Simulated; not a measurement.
# Be₂H₂ (singlet): correlated methods under varied settings at distance Be1–Be2 = 4.633 Å

What do other methods and options give for Be₂H₂ (singlet) at this geometry, and how long do they take?

The runs use an electronic-structure code, Gaussian basis; the settings change from run to run.

27 further runs of the same task are left out: 15 for a known fault of the program, 10 that didn't finish, 2 set aside as unsound or not needed.

### 1 What is computed

The geometry derives from a PBE0/def2-TZVP stationary point (not a proven minimum). One bond is set to the value named and the two fragments are kept rigid.

4 atoms, charge 0, spin multiplicity 1.

Atoms are counted from 1 here; the program's logs count them from 0.

Bond lengths: Be1–H3 1.348 Å, Be2–H4 1.348 Å.

### 2 BCCD/cc-pVDZ

File in.yaml:

```yaml
crystal:
  periodic: [false, false, false]
  atoms:
    - {symbol: Be, position_ang: [0.000000, 0.000000, 2.316500]}
    - {symbol: Be, position_ang: [0.000000, 0.000000, -2.316500]}
    - {symbol: H, position_ang: [0.000000, 0.000000, 3.664018]}
    - {symbol: H, position_ang: [0.000000, 0.000000, -3.664018]}
basis:
  gaussian: {orbitals: cc-pVDZ}
magnetization: {spin_polarized: true, initial_magnetization: 0}
hamiltonian: {xc: {name: PBE}}
correlation: {method: bccd, electrons: all}
accuracy: high
```

The run is started by

```bash
> dft run in.yaml --threads 1 --pin off --events-out ev --progress --plain --max-ram 2393MiB
```

The log of the run (excerpt; [...] marks lines left out):

```text
Functional definition: PBE
  name "PBE"
  cite "Perdew, Burke & Ernzerhof, Phys. Rev. Lett. 77, 3865 (1996) doi:10.1103/PhysRevLett.77.3865"
  parent pbe
[...]
720 factors; integrals over basis functions are off by at most 2.9e-9 eV
[...]
mean field -827.97166900 eV, -30.4273976163 hartree, gradient 4.8e-8 eV, S^2 0.872874; 8 other end points of the search recorded, 0 dependent functions left out
reference -824.22529936 eV, -30.2897210715 hartree; 5, 5 occupied and 33, 33 virtual orbitals, 720 factors
second order -1.66571699 eV of doubles, -0.17824822 eV of singles
cycle   1  -2.24096824 eV  change   -4.0e-1 eV  update   5.2e-2
[...]
cycle  37  -2.42279569 eV  change  -3.7e-10 eV  update  5.2e-10
Total energy: -826.64809505 eV, -30.3787571707 hartree
```

Run time: 9.5 s. Hardware: 1 thread of Arm Neoverse V1, shared host.

From the report: ⟨S²⟩ of the determinant 0.873 (pure singlet: 0.00); correlation -2.4228 eV; largest double amplitude 0.14. The determinant is far from a pure spin state, so its energy mixes those of several spin states (harmless only where they are near-degenerate, as at dissociation).

### 3 CISD/x2c-TZVPPall

File in.yaml:

```yaml
crystal:
  periodic: [false, false, false]
  atoms:
    - {symbol: Be, position_ang: [0.000000, 0.000000, 2.316500]}
    - {symbol: Be, position_ang: [0.000000, 0.000000, -2.316500]}
    - {symbol: H, position_ang: [0.000000, 0.000000, 3.664018]}
    - {symbol: H, position_ang: [0.000000, 0.000000, -3.664018]}
basis:
  gaussian: {orbitals: x2c-TZVPPall}
correlation: {active_space: {ras: {orbitals: [3, 0, 61], electrons: 6, max_holes: 2, max_particles: 2}, fixed_orbitals: true}}
output: {forces: true}
```

Same command.

The log of the run (excerpt; [...] marks lines left out):

```text
Functional definition: HF
  name "HF"
  cite "Fock, Z. Phys. 61, 126 (1930) doi:10.1007/BF01340294"
  parent pbe
[...]
452 factors; integrals over basis functions are off by at most 1.2e-3 eV
[...]
mean field -822.85332301 eV, -30.2393018708 hartree, gradient 2.7e-6 eV, S^2 0.000000; 0 other end points of the search recorded, 0 dependent functions left out
reference -822.85332301 eV, -30.2393018708 hartree; 5, 5 occupied and 61, 61 virtual orbitals, 452 factors
state -826.40863176 eV, -30.3699570574 hartree
[...]
Total energy: -826.40863176 eV, -30.3699570574 hartree
Relativity: scalar
Atom 0 at     0.000000     0.000000     2.316500 Å, force    -0.000000     0.000000    -0.587188 eV/Å
Atom 1 at     0.000000     0.000000    -2.316500 Å, force    -0.000000    -0.000000     0.587188 eV/Å
Atom 2 at     0.000000     0.000000     3.664018 Å, force     0.000000    -0.000000    -0.042306 eV/Å
Atom 3 at     0.000000     0.000000    -3.664018 Å, force     0.000000     0.000000     0.042306 eV/Å
Dipole moment:     0.000000     0.000000    -0.000000 e Å
```

It took 6 s on 1 thread of Arm Neoverse V1, shared host; peak memory 0.49 GiB.

From the report: 7,520 determinants.

### 4 NEVPT4(SD)(6,4)/STO-3G

in.yaml: that of step 3 with these lines changed.

```diff
@@ -8,4 +8,4 @@
 basis:
-  gaussian: {orbitals: x2c-TZVPPall}
-correlation: {active_space: {ras: {orbitals: [3, 0, 61], electrons: 6, max_holes: 2, max_particles: 2}, fixed_orbitals: true}}
-output: {forces: true}
+  gaussian: {orbitals: STO-3G}
+correlation: {method: fic_nevpt4_sd, electrons: outside_noble_gas, active_space: {window: {electrons: 6, orbitals: 4}}}
+scf: {lower_state_search: off}
```

Launched as before.

The log of the run (excerpt; [...] marks lines left out):

```text
Functional definition: HF
  name "HF"
  cite "Fock, Z. Phys. 61, 126 (1930) doi:10.1007/BF01340294"
  parent pbe
[...]
139 factors; integrals over basis functions are off by at most 1.8e-3 eV
[...]
mean field -809.13829416 eV, -29.7352838568 hartree, gradient 6.4e-6 eV, S^2 0.000000; 0 other end points of the search recorded, 0 dependent functions left out
reference -809.13829416 eV, -29.7352838568 hartree; 5, 5 occupied and 7, 7 virtual orbitals, 139 factors
state -812.80865639 eV, -29.8701671807 hartree
state -812.80865639 eV, -29.8701671807 hartree; corrected -813.80107866 eV, -29.9066380267 hartree
Total energy: -813.80107866 eV, -29.9066380267 hartree
Checks for a lower state left out: stability, starts, cluster_reference, orbital_swaps, neighbouring_geometries, increment
```

It took 0.24 s on 1 thread of Arm Neoverse V1, shared host.

From the report: 8 determinants; active occupations 2.00, 2.00, 1.19, 0.81.

### 5 CISD/cc-pVDZ

in.yaml: that of step 4 with these lines changed.

```diff
@@ -8,4 +8,3 @@
 basis:
-  gaussian: {orbitals: STO-3G}
-correlation: {method: fic_nevpt4_sd, electrons: outside_noble_gas, active_space: {window: {electrons: 6, orbitals: 4}}}
-scf: {lower_state_search: off}
+  gaussian: {orbitals: cc-pVDZ}
+correlation: {active_space: {ras: {orbitals: [5, 0, 33], electrons: 10, max_holes: 2, max_particles: 2}, fixed_orbitals: true}}
```

Launched as before.

The log of the run:

```text
Functional definition: HF
  name "HF"
  cite "Fock, Z. Phys. 61, 126 (1930) doi:10.1007/BF01340294"
  parent pbe
  exchange = exact_x
  correlation = 0
348 factors; integrals over basis functions are off by at most 9.0e-4 eV
mean field evaluation 1: about -821.1915 eV, gradient 1.0e1 eV
mean field evaluation 2: about -821.2363 eV, gradient 1.0e1 eV
mean field evaluation 4: about -822.6019 eV, gradient 4.3e-1 eV
mean field evaluation 8: about -822.6006 eV, gradient 6.7e-5 eV
mean field -822.60061557 eV, -30.2300150436 hartree, gradient 2.6e-7 eV, S^2 0.000000; 0 other end points of the search recorded, 0 dependent functions left out
reference -822.60061557 eV, -30.2300150436 hartree; 5, 5 occupied and 33, 33 virtual orbitals, 348 factors
state -826.07414303 eV, -30.3576648233 hartree
Total energy: -826.07414303 eV, -30.3576648233 hartree
```

Wall time 1.2 s (1 thread of Arm Neoverse V1, shared host).

From the report: 6,190 determinants.

### 6 BCCD/6-31++G**

in.yaml: that of step 5 with these lines changed.

```diff
@@ -8,3 +8,6 @@
 basis:
-  gaussian: {orbitals: cc-pVDZ}
-correlation: {active_space: {ras: {orbitals: [5, 0, 33], electrons: 10, max_holes: 2, max_particles: 2}, fixed_orbitals: true}}
+  gaussian: {orbitals: "6-31++G**", fitting: {mean_field: def2-universal-jkfit}}
+magnetization: {spin_polarized: false}
+hamiltonian: {xc: {name: PBE0}}
+correlation: {method: bccd, electrons: valence}
+output: {forces: true}
```

The command is unchanged.

The log of the run (excerpt; [...] marks lines left out):

```text
Functional definition: PBE0
  name "PBE0"
  cite "Adamo & Barone, J. Chem. Phys. 110, 6158 (1999) doi:10.1063/1.478522"
  cite "Perdew, Burke & Ernzerhof, Phys. Rev. Lett. 77, 3865 (1996) doi:10.1103/PhysRevLett.77.3865"
  parent pbe
[...]
138 factors; integrals over basis functions are off by at most 4.2e-1 eV
[...]
mean field -827.84358701 eV, -30.4226906900 hartree, gradient 3.2e-6 eV, S^2 0.000000; 0 other end points of the search recorded, 0 dependent functions left out; unrestricted orbitals would lower it
[...]
unrestricted determinant -824.48103862 eV, -30.2991193158 hartree, S^2 0.9693
reference -822.35548643 eV, -30.2210067136 hartree; 5, 5 occupied and 45, 45 virtual orbitals, 138 factors
second order -2.93217191 eV of doubles, -0.17721014 eV of singles
cycle   1  -3.28976879 eV  change   -6.7e-1 eV  update   1.2e-1
[...]
cycle  15  -4.18552992 eV  change    7.8e-7 eV  update   3.9e-7
WARN: these amplitudes may be one of several solutions (largest doubles amplitude 0.56, level shift 2.67 eV)
[...]
Total energy: -826.54101635 eV, -30.3748221012 hartree
Atom 0 at     0.000000     0.000000     2.316500 Å, force    -0.000000    -0.000000    -0.172723 eV/Å
Atom 1 at     0.000000     0.000000    -2.316500 Å, force     0.000000    -0.000000     0.172723 eV/Å
Atom 2 at     0.000000     0.000000     3.664018 Å, force    -0.000000    -0.000000    -0.153029 eV/Å
Atom 3 at     0.000000     0.000000    -3.664018 Å, force     0.000000     0.000000     0.153029 eV/Å
Dipole moment:     0.000000    -0.000000     0.000000 e Å
```

Run time: 2.1 s. Hardware: 1 thread of Arm Neoverse V1, shared host.

From the report: correlation -4.1855 eV; largest double amplitude 0.56. The report flags that the cluster equations may have other roots.

### 7 All runs side by side

 † marks a result that the program doubts.

```
                              level         correlated  functions  energy (eV)    time
     BCCD/cc-pVDZ (on PBE orbitals)                all         38    -826.6481   9.5 s
                  CISD/x2c-TZVPPall            valence         66    -826.4086     6 s
             NEVPT4(SD)(6,4)/STO-3G  outside noble gas         12    -813.8011  0.24 s
                       CISD/cc-pVDZ                all         38    -826.0741   1.2 s
BCCD/6-31++G** (on PBE0 orbitals) †            valence         50    -826.5410   2.1 s
```

### 8 Outcome

| quantity | value |
| --- | --- |
| runs | 5 |
| quickest | NEVPT4(SD)(6,4)/STO-3G, 0.24 s |
| slowest | BCCD/cc-pVDZ (on PBE orbitals), 9.5 s |

In words: Total energies in different bases, with other cores or another treatment of relativity can't be set against each other. BCCD/cc-pVDZ (on PBE orbitals) took 40 times as long as NEVPT4(SD)(6,4)/STO-3G; the jobs differ in more than the method.
